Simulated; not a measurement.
# BGeCl+ (doublet): correlated methods under varied settings

Aim: run BGeCl+ (doublet) at one geometry under a spread of methods and options, and see what each costs and gives.

Computed with an electronic-structure code, Gaussian basis. Level: the settings change from run to run.

26 further runs of the same task are left out: 15 that didn't finish, 11 set aside as unsound or not needed.

### 1 The system

The geometry is a PBE0/def2-TZVP stationary point (not a proven minimum) of the parent state, kept for this charge and spin. No spin-orbit coupling is included. The filled d shell of Ge may be among the frozen orbitals whatever the setting's name suggests; the logs give the count.

3 atoms, charge 1, spin multiplicity 2.

Atoms are counted from 1 here; the program's logs count them from 0.

Bond lengths: Cl1–B2 1.692 Å, B2–Ge3 1.952 Å. Angles: Cl1–B2–Ge3 180.0°.

Geometry (Å):

```xyz
3
BClGe
Cl    0.0000    0.0000   -1.7788
B     0.0000    0.0000   -0.0866
Ge    0.0000    0.0000    1.8654
```

### 2 CCSD/cc-pVDZ

Input file in.yaml:

```yaml
crystal:
  periodic: [false, false, false]
  atoms:
    - {symbol: Cl, position_ang: [0.000000, 0.000000, -1.778800]}
    - {symbol: B, position_ang: [0.000000, 0.000000, -0.086600]}
    - {symbol: Ge, position_ang: [0.000000, 0.000000, 1.865400]}
basis:
  gaussian: {orbitals: cc-pVDZ}
total_charge: 1
magnetization: {spin_polarized: false, initial_magnetization: 1}
hamiltonian: {xc: {name: B3LYP}}
correlation: {method: ccsd, electrons: outside_noble_gas}
scf: {omitted_lower_state_checks: [cluster_reference]}
```

Run with:

```
$ dft run in.yaml --threads 1 --pin off --events-out ev --progress --plain --max-ram 2393MiB
```

The program printed (excerpt; [...] marks lines left out):

```text
Functional definition: B3LYP
  name "B3LYP"
  cite "Stephens, Devlin, Chabalowski & Frisch, J. Phys. Chem. 98, 11623 (1994) doi:10.1021/j100096a001"
  cite "Becke, Phys. Rev. A 38, 3098 (1988) doi:10.1103/PhysRevA.38.3098"
  cite "Lee, Yang & Parr, Phys. Rev. B 37, 785 (1988) doi:10.1103/PhysRevB.37.785"
  cite "Vosko, Wilk & Nusair, Can. J. Phys. 58, 1200 (1980) doi:10.1139/p80-159"
[...]
656 factors; integrals over basis functions are off by at most 9.9e-4 eV
[...]
mean field -69708.66449725 eV, -2561.7461700440 hartree, gradient 1.1e-6 eV, S^2 0.750000; 1 other end points of the search recorded, 0 dependent functions left out
20 core orbitals not correlated: weight in the atoms' cores, before any rotation towards them, 0.999 or more for the frozen orbitals, at most 0.000 for the correlated occupied ones
reference -69639.25586335 eV, -2559.1954497952 hartree; 7, 6 occupied and 32, 33 virtual orbitals, 656 factors
second order -7.09542809 eV of doubles, -0.32074609 eV of singles
cycle   1  -7.65237883 eV  change   -2.5e-1 eV  update   1.0e-1
[...]
cycle  11  -8.00534888 eV  change   -5.0e-6 eV  update   9.3e-6
Total energy: -69647.26121223 eV, -2559.4896409403 hartree
Checks for a lower state left out: cluster_reference
```

Run time: 11 s. Hardware: 1 thread of AMD EPYC, shared host.

From the report: correlation -8.0053 eV; T1 0.018; largest double amplitude 0.08. The orbitals are Kohn-Sham ones, so correlation energy and T1 don't compare with those on Hartree-Fock orbitals.

### 3 CCSD on UHF/def2-mTZVP

Edit in.yaml of step 2 so:

```diff
@@ -7,6 +7,5 @@
 basis:
-  gaussian: {orbitals: cc-pVDZ}
+  gaussian: {orbitals: def2-mTZVP}
 total_charge: 1
-magnetization: {spin_polarized: false, initial_magnetization: 1}
-hamiltonian: {xc: {name: B3LYP}}
+magnetization: {spin_polarized: true, initial_magnetization: 1}
 correlation: {method: ccsd, electrons: outside_noble_gas}
```

Same command.

The program printed (excerpt; [...] marks lines left out):

```text
Functional definition: HF
  name "HF"
  cite "Fock, Z. Phys. 61, 126 (1930) doi:10.1007/BF01340294"
  parent pbe
[...]
700 factors; integrals over basis functions are off by at most 8.7e-4 eV
[...]
mean field -69640.76778963 eV, -2559.2510120610 hartree, gradient 5.4e-6 eV, S^2 0.811363; 8 other end points of the search recorded, 0 dependent functions left out
20 core orbitals not correlated: weight in the atoms' cores, before any rotation towards them, 0.999 or more for the frozen orbitals, at most 0.000 for the correlated occupied ones
reference -69640.76778963 eV, -2559.2510120610 hartree; 7, 6 occupied and 50, 51 virtual orbitals, 700 factors
second order -6.83486293 eV of doubles, -0.00000000 eV of singles
cycle   1  -7.35678998 eV  change   -5.2e-1 eV  update   9.6e-2
[...]
cycle  15  -7.74377176 eV  change    1.1e-5 eV  update   1.4e-5
Total energy: -69648.51156139 eV, -2559.5355904242 hartree
Checks for a lower state left out: cluster_reference
```

Wall time 26 s (1 thread of AMD EPYC, shared host).

From the report: ⟨S²⟩ of the determinant 0.811 (pure doublet: 0.75); correlation -7.7438 eV; T1 0.034; largest double amplitude 0.07.

### 4 FCI/STO-3G

Input file in.yaml:

```yaml
crystal:
  periodic: [false, false, false]
  atoms:
    - {symbol: Cl, position_ang: [0.000000, 0.000000, -1.778800]}
    - {symbol: B, position_ang: [0.000000, 0.000000, -0.086600]}
    - {symbol: Ge, position_ang: [0.000000, 0.000000, 1.865400]}
basis:
  gaussian: {orbitals: STO-3G}
total_charge: 1
magnetization: {spin_polarized: false, initial_magnetization: 1}
hamiltonian: {pseudopotentials: {relativity: none}}
correlation: {method: fci, electrons: outside_noble_gas}
accuracy: high
```

The command is unchanged.

The program printed:

```text
Functional definition: HF
  name "HF"
  cite "Fock, Z. Phys. 61, 126 (1930) doi:10.1007/BF01340294"
  parent pbe
  exchange = exact_x
  correlation = 0
475 factors; integrals over basis functions are off by at most 5.2e-9 eV
mean field evaluation 1: about -68853.9753 eV, gradient 2.0e1 eV
mean field evaluation 2: about -68854.0134 eV, gradient 2.0e1 eV
mean field evaluation 4: about -68856.3642 eV, gradient 2.7e0 eV
mean field evaluation 8: about -68856.4063 eV, gradient 1.2e-3 eV
mean field evaluation 16: about -68856.3769 eV, gradient 1.7e0 eV
mean field -68856.40312929 eV, -2530.4261424551 hartree, gradient 2.5e-8 eV, S^2 0.750000; 2 other end points of the search recorded, 0 dependent functions left out
mean field evaluation 32: about -68856.4228 eV, gradient 2.8e-2 eV
20 core orbitals not correlated, not the lowest: weight in the atoms' cores, before any rotation towards them, 0.754 or more for the frozen orbitals, at most 0.279 for the correlated occupied ones
reference -68856.40312929 eV, -2530.4261424551 hartree; 7, 6 occupied and 5, 6 virtual orbitals, 475 factors
state -68859.15317402 eV, -2530.5272047347 hartree
Total energy: -68859.15317402 eV, -2530.5272047347 hartree
```

It took 13 s on 1 thread of AMD EPYC, shared host.

From the report: 182,952 determinants, symmetry B1.

### 5 MP2 on ROHF/cc-pVDZ

Input file in.yaml:

```yaml
crystal:
  periodic: [false, false, false]
  atoms:
    - {symbol: Cl, position_ang: [0.000000, 0.000000, -1.778800]}
    - {symbol: B, position_ang: [0.000000, 0.000000, -0.086600]}
    - {symbol: Ge, position_ang: [0.000000, 0.000000, 1.865400]}
basis:
  gaussian: {orbitals: cc-pVDZ}
total_charge: 1
magnetization: {spin_polarized: false, initial_magnetization: 1}
correlation: {method: mp2, electrons: valence}
output: {forces: true}
```

Launched as before.

The program printed (excerpt; [...] marks lines left out):

```text
Functional definition: HF
  name "HF"
  cite "Fock, Z. Phys. 61, 126 (1930) doi:10.1007/BF01340294"
  parent pbe
[...]
656 factors; integrals over basis functions are off by at most 9.9e-4 eV
[...]
mean field -69639.85354957 eV, -2559.2174143587 hartree, gradient 1.3e-6 eV, S^2 0.750000; 1 other end points of the search recorded, 0 dependent functions left out
[...]
15 core orbitals not correlated: weight in the atoms' cores, before any rotation towards them, 1.000 or more for the frozen orbitals, at most 0.000 for the correlated occupied ones
reference -69639.85354957 eV, -2559.2174143587 hartree; 12, 11 occupied and 32, 33 virtual orbitals, 656 factors
second order -7.15589423 eV of doubles, -0.03834488 eV of singles
[...]
Total energy: -69647.04778868 eV, -2559.4817977695 hartree
Atom 0 at     0.000000     0.000000    -1.778800 Å, force    -0.000000     0.000000     1.623993 eV/Å
Atom 1 at     0.000000     0.000000    -0.086600 Å, force     0.000000    -0.000000    -4.379986 eV/Å
Atom 2 at     0.000000     0.000000     1.865400 Å, force    -0.000000     0.000000     2.755993 eV/Å
Dipole moment:    -0.000000     0.000000    -0.075998 e Å
```

Wall time 16 s (1 thread of AMD EPYC, shared host).

### 6 CISD/def2-SVPD

Edit in.yaml of step 5 so:

```diff
@@ -7,6 +7,6 @@
 basis:
-  gaussian: {orbitals: cc-pVDZ}
+  gaussian: {orbitals: def2-SVPD}
 total_charge: 1
 magnetization: {spin_polarized: false, initial_magnetization: 1}
-correlation: {method: mp2, electrons: valence}
+correlation: {active_space: {ras: {orbitals: [6, 1, 58], electrons: 13, max_holes: 2, max_particles: 2}, fixed_orbitals: true}}
 output: {forces: true}
```

Same command.

The program printed (excerpt; [...] marks lines left out):

```text
Functional definition: HF
  name "HF"
  cite "Fock, Z. Phys. 61, 126 (1930) doi:10.1007/BF01340294"
  parent pbe
[...]
812 factors; integrals over basis functions are off by at most 1.0e-3 eV
[...]
mean field -69628.97084462 eV, -2558.8174823281 hartree, gradient 2.9e-6 eV, S^2 0.750000; 2 other end points of the search recorded, 0 dependent functions left out
reference -69628.97084462 eV, -2558.8174823281 hartree; 27, 26 occupied and 58, 59 virtual orbitals, 812 factors
state -69636.15679732 eV, -2559.0815612190 hartree
[...]
Total energy: -69636.15679732 eV, -2559.0815612190 hartree
Atom 0 at     0.000000     0.000000    -1.778800 Å, force    -0.000001     0.000000     1.673591 eV/Å
Atom 1 at     0.000000     0.000000    -0.086600 Å, force     0.000002    -0.000000    -4.394685 eV/Å
Atom 2 at     0.000000     0.000000     1.865400 Å, force    -0.000001    -0.000000     2.721094 eV/Å
Dipole moment:    -0.000000     0.000000    -0.016502 e Å
```

Run time: 74 s. Hardware: 1 thread of AMD EPYC, shared host; peak memory 0.72 GiB.

From the report: 84,494 determinants.

### 7 CCSD on UHF/cc-pVDZ

Input file in.yaml:

```yaml
crystal:
  periodic: [false, false, false]
  atoms:
    - {symbol: Cl, position_ang: [0.000000, 0.000000, -1.778800]}
    - {symbol: B, position_ang: [0.000000, 0.000000, -0.086600]}
    - {symbol: Ge, position_ang: [0.000000, 0.000000, 1.865400]}
basis:
  gaussian: {orbitals: cc-pVDZ}
total_charge: 1
magnetization: {spin_polarized: true, initial_magnetization: 1}
correlation: {method: ccsd, electrons: outside_noble_gas}
```

Same command.

The program printed (excerpt; [...] marks lines left out):

```text
Functional definition: HF
  name "HF"
  cite "Fock, Z. Phys. 61, 126 (1930) doi:10.1007/BF01340294"
  parent pbe
[...]
656 factors; integrals over basis functions are off by at most 9.9e-4 eV
[...]
mean field -69639.91968340 eV, -2559.2198447320 hartree, gradient 1.6e-6 eV, S^2 0.836596; 12 other end points of the search recorded, 0 dependent functions left out
determinant -69639.91968340 eV, -2559.2198447320 hartree, with singles and doubles -69647.50924390 eV, -2559.4987559359 hartree
determinant -69638.09409690 eV, -2559.1527556655 hartree, with singles and doubles -69645.57802633 eV, -2559.4277849993 hartree
determinant -69637.86831341 eV, -2559.1444582752 hartree, with singles and doubles -69645.44925455 eV, -2559.4230527236 hartree
determinant -69637.12815696 eV, -2559.1172580273 hartree, with singles and doubles -69644.91594185 eV, -2559.4034538433 hartree
determinant -69637.12794948 eV, -2559.1172504027 hartree, with singles and doubles -69644.92294952 eV, -2559.4037113706 hartree
determinant -69639.91699392 eV, -2559.2197458954 hartree, with singles and doubles -69647.52713619 eV, -2559.4994134655 hartree
determinant -69639.91968340 eV, -2559.2198447320 hartree, with singles and doubles -69647.52404018 eV, -2559.4992996891 hartree
determinant -69639.91699392 eV, -2559.2197458954 hartree, with singles and doubles -69647.52720523 eV, -2559.4994160028 hartree
[...]
20 core orbitals not correlated: weight in the atoms' cores, before any rotation towards them, 0.999 or more for the frozen orbitals, at most 0.000 for the correlated occupied ones
reference -69639.91699390 eV, -2559.2197458946 hartree; 7, 6 occupied and 32, 33 virtual orbitals, 656 factors
second order -6.65819967 eV of doubles, -0.00000000 eV of singles
cycle   1  -7.61020812 eV  change    3.2e-6 eV  update   4.2e-6
Total energy: -69647.52720202 eV, -2559.4994158848 hartree
```

Run time: 56 s. Hardware: 1 thread of AMD EPYC, shared host.

From the report: ⟨S²⟩ of the determinant 0.758 (pure doublet: 0.75); correlation -7.6102 eV; T1 0.022; largest double amplitude 0.08.

### 8 All runs side by side

Where basis and cores are those of an earlier UCCSDT(Q)/cc-pVDZ run (-69647.8663 eV), and the state is the same kind, the miss against it is given.

```
                           level         correlated  functions  energy (eV)  from UCCSDT(Q) (meV)  time
CCSD/cc-pVDZ (on B3LYP orbitals)  outside noble gas         59  -69647.2612                 605.1  11 s
          CCSD on UHF/def2-mTZVP  outside noble gas         77  -69648.5116                        26 s
                      FCI/STO-3G  outside noble gas         32  -68859.1532                        13 s
             MP2 on ROHF/cc-pVDZ            valence         59  -69647.0478                        16 s
                  CISD/def2-SVPD  outside noble gas         85  -69636.1568                        74 s
             CCSD on UHF/cc-pVDZ  outside noble gas         59  -69647.5272                 339.1  56 s
```

### 9 Summary of results

| quantity | value |
| --- | --- |
| runs | 6 |
| quickest | CCSD/cc-pVDZ (on B3LYP orbitals), 11 s |
| slowest | CISD/def2-SVPD, 74 s |

What this shows: Total energies in different bases, with other cores or another treatment of relativity can't be set against each other. CISD/def2-SVPD took 7 times as long as CCSD/cc-pVDZ (on B3LYP orbitals); the jobs differ in more than the method. Among the correlated runs with a miss given, it spans +339 to +605 meV. Cores frozen from Kohn-Sham orbitals shift the total energy.
